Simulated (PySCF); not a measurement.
**SbCl₃: a look at the electrons**

For SbCl₃, the scripts below compute its lowest excited states, measure its response to a uniform field, see where an electron leaves and enters, localise its valence orbitals and analyse its density (charges, bond critical points, surface potential).

Program: PySCF 2.14.0. Level of theory: levels as typed in each script, gas phase, geometry from GFN2-xTB. These are calculated values, not measurements.

## Step 1: Where the work starts

SMILES `Cl[Sb](Cl)Cl`, 4 atoms, charge 0, spin multiplicity 1.

Bond lengths: Cl1–Sb2 2.355 Å, Sb2–Cl3 2.355 Å, Sb2–Cl4 2.357 Å. Angles: Cl1–Sb2–Cl3 95.0°, Cl1–Sb2–Cl4 94.9°, Cl3–Sb2–Cl4 94.8°.

As a file:

```
Cl    1.91484    0.58874    0.62162
Sb    0.00133    0.00212   -0.61927
Cl   -1.47200    1.35908    0.61985
Cl   -0.44685   -1.95418    0.61635
```

## Step 2: Excited states (CAM-B3LYP/def2-svpd)

input.py reads:

```python
import numpy as np
from pyscf import gto, scf, dft, tdscf
from pyscf.scf import atom_ks, atom_hf
from scipy.linalg import block_diag

def solve(mol, dm0=None, hcore=None):
    mf = (dft.UKS if mol.spin else dft.RKS)(mol, xc='camb3lyp')
    mf.grids.level = 3
    mf = mf.density_fit(auxbasis='def2-universal-jkfit')
    mf.conv_tol, mf.max_cycle = 1e-8, 80
    if hcore is not None:
        mf.get_hcore = lambda *args: hcore
    mf.kernel(dm0)
    if not mf.converged:
        mf = mf.newton().run(mf.mo_coeff, mf.mo_occ, max_cycle=30)
    assert mf.converged, 'SCF not converged'
    return mf

mol = gto.M(atom='''
Cl     1.91484     0.58874     0.62162
Sb     0.00133     0.00212    -0.61927
Cl    -1.47200     1.35908     0.61985
Cl    -0.44685    -1.95418     0.61635
''', basis='def2-svpd', ecp={'Sb': 'def2-svpd'}, charge=0, spin=0, verbose=4)
mf = solve(mol)
td = mf.TDA()
td.nstates, td.singlet, td.conv_tol = 5, True, 1e-5
td.kernel()
td.analyze()
x, y = np.array([p[0] for p in td.xy]), np.array([p[1] + 0 * p[0] for p in td.xy])
f, mu = td.oscillator_strength(), td.transition_dipole()
nto = [td.get_nto(state=i + 1, verbose=4) for i in range(len(td.e))]
# spherically averaged free atoms, for the promolecule
atom_ks.AtomSphAverageRKS.init_guess_by_vsap = lambda self, mol=None: self.init_guess_by_minao(mol)  # core potentials
atm = atom_ks.get_atm_nrks(mol, xc='camb3lyp')
pro = block_diag(*[(atm[a[0]][2] * atm[a[0]][3]) @ atm[a[0]][2].T for a in mol._atom])
np.savez('result.npz', e=td.e, f=f, ok=td.converged, w=[n[0] for n in nto], nto=[n[1] for n in nto], x=x, y=y, c=mf.mo_coeff, occ=mf.mo_occ, eps=mf.mo_energy, pro=pro, mu=mu)
```

On the command line:

```
> OMP_NUM_THREADS=1 python input.py
```

The log of the run:

```text
[ENV] PYSCF_TMPDIR <dir>
[ENV] PYSCF_MAX_MEMORY 1650
[INPUT] verbose = 4
[INPUT] num. atoms = 4
[INPUT] num. electrons = 74
[INPUT] charge = 0
[INPUT] spin (= nelec alpha-beta = 2S) = 0
[INPUT] symmetry False subgroup None
[INPUT] Mole.unit = angstrom
[INPUT] Symbol           X                Y                Z      unit          X                Y                Z       unit  Magmom
[INPUT]  1 Cl     1.914840000000   0.588740000000   0.621620000000 AA    3.618523172362   1.112557358576   1.174691553552 Bohr   0.0
[INPUT]  2 Sb     0.001330000000   0.002120000000  -0.619270000000 AA    0.002513335746   0.004006219384  -1.170250697159 Bohr   0.0
[INPUT]  3 Cl    -1.472000000000   1.359080000000   0.619850000000 AA   -2.781676855360   2.568288981374   1.171346738312 Bohr   0.0
[INPUT]  4 Cl    -0.446850000000  -1.954180000000   0.616350000000 AA   -0.844424118762  -3.692864998103   1.164732696876 Bohr   0.0

nuclear repulsion = 395.694062379959
number of shells = 45
number of NR pGTOs = 202
number of NR cGTOs = 113
basis = def2-svpd
ecp = {'Sb': 'def2-svpd'}

******** <class 'pyscf.df.df_jk.DFRKS'> ********
method = DFRKS
initial guess = minao
damping factor = 0
level_shift factor = 0
DIIS = <class 'pyscf.scf.diis.CDIIS'>
diis_start_cycle = 1
diis_space = 8
diis_damp = 0
SCF conv_tol = 1e-08
SCF conv_tol_grad = None
SCF max_cycles = 80
direct_scf = False
XC library pyscf.dft.libxc version 7.0.0
    S. Lehtola, C. Steigemann, M. J.T. Oliveira, and M. A.L. Marques.,  SoftwareX 7, 1–5 (2018)
XC functionals = camb3lyp
    T. Yanai, D. P. Tew, and N. C. Handy.,  Chem. Phys. Lett. 393, 51 (2004)
radial grids:
    Treutler-Ahlrichs [JCP 102, 346 (1995); DOI:10.1063/1.469408] (M4) radial grids

becke partition: Becke, JCP 88, 2547 (1988); DOI:10.1063/1.454033
pruning grids: <function nwchem_prune at 0x7549bb857600>
grids dens level: 3
symmetrized grids: False
atomic radii adjust function: <function treutler_atomic_radii_adjust at 0x7549bb857ba0>
small_rho_cutoff = 0
Set gradient conv threshold to 0.0001
Initial guess from minao.
tot grids = 78600
******** <class 'pyscf.df.df.DF'> ********
auxbasis = def2-universal-jkfit
******** <class 'pyscf.df.df.DF'> ********
auxbasis = auxmol.basis = def2-universal-jkfit
init E= -1595.06055359793
  HOMO = -0.722239290620346  LUMO = -0.625875362254367  gap/eV = 2.62220
cycle= 1 E= -1618.97428720954  delta_E= -23.9  |g|= 2.63  |ddm|= 10.7
  HOMO = -0.0247956031127321  LUMO = 0.0301520632664262  gap/eV = 1.49520
cycle= 2 E= -1618.88279919838  delta_E= 0.0915  |g|= 2.57  |ddm|= 8.25
  HOMO = -0.347470648736259  LUMO = -0.0681133671898545  gap/eV = 7.60170
cycle= 3 E= -1620.56891492925  delta_E= -1.69  |g|= 0.165  |ddm|= 5.14
  HOMO = -0.367374618900635  LUMO = -0.0472597538174366  gap/eV = 8.71077
cycle= 4 E= -1620.57663201739  delta_E= -0.00772  |g|= 0.0896  |ddm|= 0.379
  HOMO = -0.368465691869985  LUMO = -0.0507919428012509  gap/eV = 8.64434
cycle= 5 E= -1620.57893385777  delta_E= -0.0023  |g|= 0.00706  |ddm|= 0.12
  HOMO = -0.369647000068839  LUMO = -0.0510855085875579  gap/eV = 8.66850
cycle= 6 E= -1620.57896648542  delta_E= -3.26e-05  |g|= 0.00365  |ddm|= 0.0303
  HOMO = -0.369286796013399  LUMO = -0.0508211189439242  gap/eV = 8.66589
cycle= 7 E= -1620.57897085072  delta_E= -4.37e-06  |g|= 0.000663  |ddm|= 0.00677
  HOMO = -0.369372724760943  LUMO = -0.050867966750846  gap/eV = 8.66696
cycle= 8 E= -1620.57897113944  delta_E= -2.89e-07  |g|= 0.000137  |ddm|= 0.00216
  HOMO = -0.36938284966441  LUMO = -0.0508726308495116  gap/eV = 8.66710
cycle= 9 E= -1620.57897115431  delta_E= -1.49e-08  |g|= 5.95e-05  |ddm|= 0.000403
  HOMO = -0.369380723759324  LUMO = -0.0508670422808425  gap/eV = 8.66720
cycle= 10 E= -1620.57897115617  delta_E= -1.86e-09  |g|= 1.21e-05  |ddm|= 0.000112
  HOMO = -0.369381593480133  LUMO = -0.0508667252663515  gap/eV = 8.66723
Extra cycle  E= -1620.57897115631  delta_E= -1.42e-10  |g|= 7.59e-06  |ddm|= 4e-05
converged SCF energy = -1620.57897115631

******** <class 'pyscf.tdscf.rks.TDA'> for <class 'pyscf.df.df_jk.DFRKS'> ********
nstates = 5 singlet
deg_eia_thresh = 1.000e-03
wfnsym = None
conv_tol = 1e-05
eigh lindep = 1e-12
eigh level_shift = 0
eigh max_cycle = 100

Excitation energies (eV)
[5.60955138 5.61825102 5.84963355 5.85988575 5.91575162]

** Singlet excitation energies and oscillator strengths **
Excited State   1:      5.60955 eV    221.02 nm  f=0.0401
      35 -> 40       -0.20782
      36 -> 39        0.23367
      37 -> 38       -0.60930
Excited State   2:      5.61825 eV    220.68 nm  f=0.0386
      34 -> 40       -0.20599
      36 -> 38       -0.24383
      37 -> 39       -0.60534
Excited State   3:      5.84963 eV    211.95 nm  f=0.0048
      32 -> 40        0.12680
      34 -> 38        0.27878
      34 -> 39        0.13429
      35 -> 38       -0.17134
      35 -> 39        0.25680
      36 -> 38        0.51171
Excited State   4:      5.85989 eV    211.58 nm  f=0.0036
      33 -> 40       -0.12735
      34 -> 38        0.16756
      34 -> 39       -0.24361
      35 -> 38        0.32514
      35 -> 39        0.15608
      36 -> 39        0.48889
Excited State   5:      5.91575 eV    209.58 nm  f=0.0620
      31 -> 40       -0.11634
      34 -> 39       -0.39243
      35 -> 38       -0.34070
      37 -> 40       -0.43643

** Transition electric dipole moments (AU) **
state          X           Y           Z        Dip. S.      Osc.
  1        -0.0328     -0.5394      0.0020      0.2920      0.0401
  2        -0.5288      0.0324     -0.0005      0.2807      0.0386
  3        -0.1810      0.0077      0.0188      0.0332      0.0048
  4         0.0013      0.1523     -0.0433      0.0251      0.0036
  5         0.0159      0.0283      0.6534      0.4280      0.0620

WARN: ECP detected. Skipping calculation of transition velocity and magnetic dipole moments, which have not yet been implemented.

State 1: 5.60955 eV  NTO largest component 0.7742548688150621
    occ-NTO: 0.979713 (MO #37)
    vir-NTO: 0.996312 (MO #38)
State 2: 5.61825 eV  NTO largest component 0.7601764652031308
    occ-NTO: 0.983447 (MO #37)
    vir-NTO: 0.997531 (MO #39)
State 3: 5.84963 eV  NTO largest component 0.7511912261847787
    occ-NTO: 0.452242 (MO #34) + 0.836491 (MO #36)
    vir-NTO: 0.994614 (MO #38)
State 4: 5.85989 eV  NTO largest component 0.6603012431238476
    occ-NTO: -0.395625 (MO #34) + 0.334406 (MO #35) + 0.851360 (MO #36)
    vir-NTO: 0.990197 (MO #39)
State 5: 5.91575 eV  NTO largest component 0.4187255531720722
    occ-NTO: 0.951580 (MO #37)
    vir-NTO: 0.979127 (MO #40)
Spherically averaged atomic KS for {'Sb', 'Cl'}

******** <class 'pyscf.scf.atom_ks.AtomSphAverageRKS'> ********
method = AtomSphAverageRKS
initial guess = vsap
damping factor = 0
level_shift factor = 0
diis_start_cycle = 1
diis_space = 12
SCF conv_tol = 1e-09
SCF conv_tol_grad = None
SCF max_cycles = 50
direct_scf = True
direct_scf_tol = 1e-13
XC library pyscf.dft.libxc version 7.0.0
    S. Lehtola, C. Steigemann, M. J.T. Oliveira, and M. A.L. Marques.,  SoftwareX 7, 1–5 (2018)
XC functionals = camb3lyp
    T. Yanai, D. P. Tew, and N. C. Handy.,  Chem. Phys. Lett. 393, 51 (2004)
radial grids:
    Treutler-Ahlrichs [JCP 102, 346 (1995); DOI:10.1063/1.469408] (M4) radial grids

becke partition: Becke, JCP 88, 2547 (1988); DOI:10.1063/1.454033
pruning grids: <function nwchem_prune at 0x7549bb857600>
grids dens level: 3
symmetrized grids: False
atomic radii adjust function: <function treutler_atomic_radii_adjust at 0x7549bb857ba0>
User specified grid scheme (100, 434)
small_rho_cutoff = 0
Set gradient conv threshold to 3.16228e-05
tot grids = 23744
init E= -64.1891651427668
cycle= 1 E= -64.2219070279003  delta_E= -0.0327  |g|=    0  |ddm|= 0.124
cycle= 2 E= -64.2219212632202  delta_E= -1.42e-05  |g|=    0  |ddm|= 0.0138
cycle= 3 E= -64.2219226902625  delta_E= -1.43e-06  |g|=    0  |ddm|= 0.00531
cycle= 4 E= -64.2219231725377  delta_E= -4.82e-07  |g|=    0  |ddm|= 0.00282
cycle= 5 E= -64.2219232496049  delta_E= -7.71e-08  |g|=    0  |ddm|= 0.00129
cycle= 6 E= -64.2219232766151  delta_E= -2.7e-08  |g|=    0  |ddm|= 0.000648
cycle= 7 E= -64.2219232805941  delta_E= -3.98e-09  |g|=    0  |ddm|= 0.000294
cycle= 8 E= -64.2219232822387  delta_E= -1.64e-09  |g|=    0  |ddm|= 8.76e-05
cycle= 9 E= -64.2219232822762  delta_E= -3.75e-11  |g|=    0  |ddm|= 1.12e-05
Extra cycle  E= -64.2219232822795  delta_E= -3.3e-12  |g|=    0  |ddm|= 7.85e-06
Atomic HF for atom  Cl  converged. SCF energy = -64.2219232822795

******** <class 'pyscf.scf.atom_ks.AtomSphAverageRKS'> ********
method = AtomSphAverageRKS
initial guess = vsap
damping factor = 0
level_shift factor = 0
diis_start_cycle = 1
diis_space = 12
SCF conv_tol = 1e-09
SCF conv_tol_grad = None
SCF max_cycles = 50
direct_scf = True
direct_scf_tol = 1e-13
XC library pyscf.dft.libxc version 7.0.0
    S. Lehtola, C. Steigemann, M. J.T. Oliveira, and M. A.L. Marques.,  SoftwareX 7, 1–5 (2018)
XC functionals = camb3lyp
    T. Yanai, D. P. Tew, and N. C. Handy.,  Chem. Phys. Lett. 393, 51 (2004)
radial grids:
    Treutler-Ahlrichs [JCP 102, 346 (1995); DOI:10.1063/1.469408] (M4) radial grids

becke partition: Becke, JCP 88, 2547 (1988); DOI:10.1063/1.454033
pruning grids: <function nwchem_prune at 0x7549bb857600>
grids dens level: 3
symmetrized grids: False
atomic radii adjust function: <function treutler_atomic_radii_adjust at 0x7549bb857ba0>
User specified grid scheme (100, 434)
small_rho_cutoff = 0
Set gradient conv threshold to 3.16228e-05
tot grids = 22968
init E= 180.812951466323
cycle= 1 E= 156.278873877354  delta_E= -24.5  |g|=    0  |ddm|= 9.69
cycle= 2 E= 155.821984124783  delta_E= -0.457  |g|=    0  |ddm|= 5.37
cycle= 3 E= 155.696807994605  delta_E= -0.125  |g|=    0  |ddm|= 2.08
cycle= 4 E= 155.669317922161  delta_E= -0.0275  |g|=    0  |ddm|= 1.17
cycle= 5 E= 155.662426039068  delta_E= -0.00689  |g|=    0  |ddm|= 0.531
cycle= 6 E= 155.660803794141  delta_E= -0.00162  |g|=    0  |ddm|= 0.272
cycle= 7 E= 155.660409833493  delta_E= -0.000394  |g|=    0  |ddm|= 0.13
cycle= 8 E= 155.6603156073  delta_E= -9.42e-05  |g|=    0  |ddm|= 0.0646
cycle= 9 E= 155.66029290124  delta_E= -2.27e-05  |g|=    0  |ddm|= 0.0315
cycle= 10 E= 155.660287449697  delta_E= -5.45e-06  |g|=    0  |ddm|= 0.0155
cycle= 11 E= 155.660286138469  delta_E= -1.31e-06  |g|=    0  |ddm|= 0.00759
cycle= 12 E= 155.660285823365  delta_E= -3.15e-07  |g|=    0  |ddm|= 0.00372
cycle= 13 E= 155.660285747608  delta_E= -7.58e-08  |g|=    0  |ddm|= 0.00182
cycle= 14 E= 155.660285729399  delta_E= -1.82e-08  |g|=    0  |ddm|= 0.000895
cycle= 15 E= 155.660285725022  delta_E= -4.38e-09  |g|=    0  |ddm|= 0.000439
cycle= 16 E= 155.660285723663  delta_E= -1.36e-09  |g|=    0  |ddm|= 0.000124
cycle= 17 E= 155.660285723639  delta_E= -2.44e-11  |g|=    0  |ddm|= 1.45e-05
Extra cycle  E= 155.660285723637  delta_E= -1.71e-12  |g|=    0  |ddm|= 8.23e-06
Atomic HF for atom  Sb  converged. SCF energy = 155.660285723637
```

It took 1.7 min on 1 thread of Intel Xeon Platinum 8488C (Sapphire Rapids), shared host; peak memory 0.6 GiB.

The free atoms at the end serve only for the promolecule density; their printed energies are not used.

## Step 3: Analysis of result.npz

TDA singlet states:

```tsv
state	energy (eV)	f	leading pair's weight
S1	5.61	0.040	0.77
S2	5.62	0.039	0.76
S3	5.85	0.005	0.75
S4	5.86	0.004	0.66
S5	5.92	0.062	0.42
```

(Part 1 of 4 ends here.)
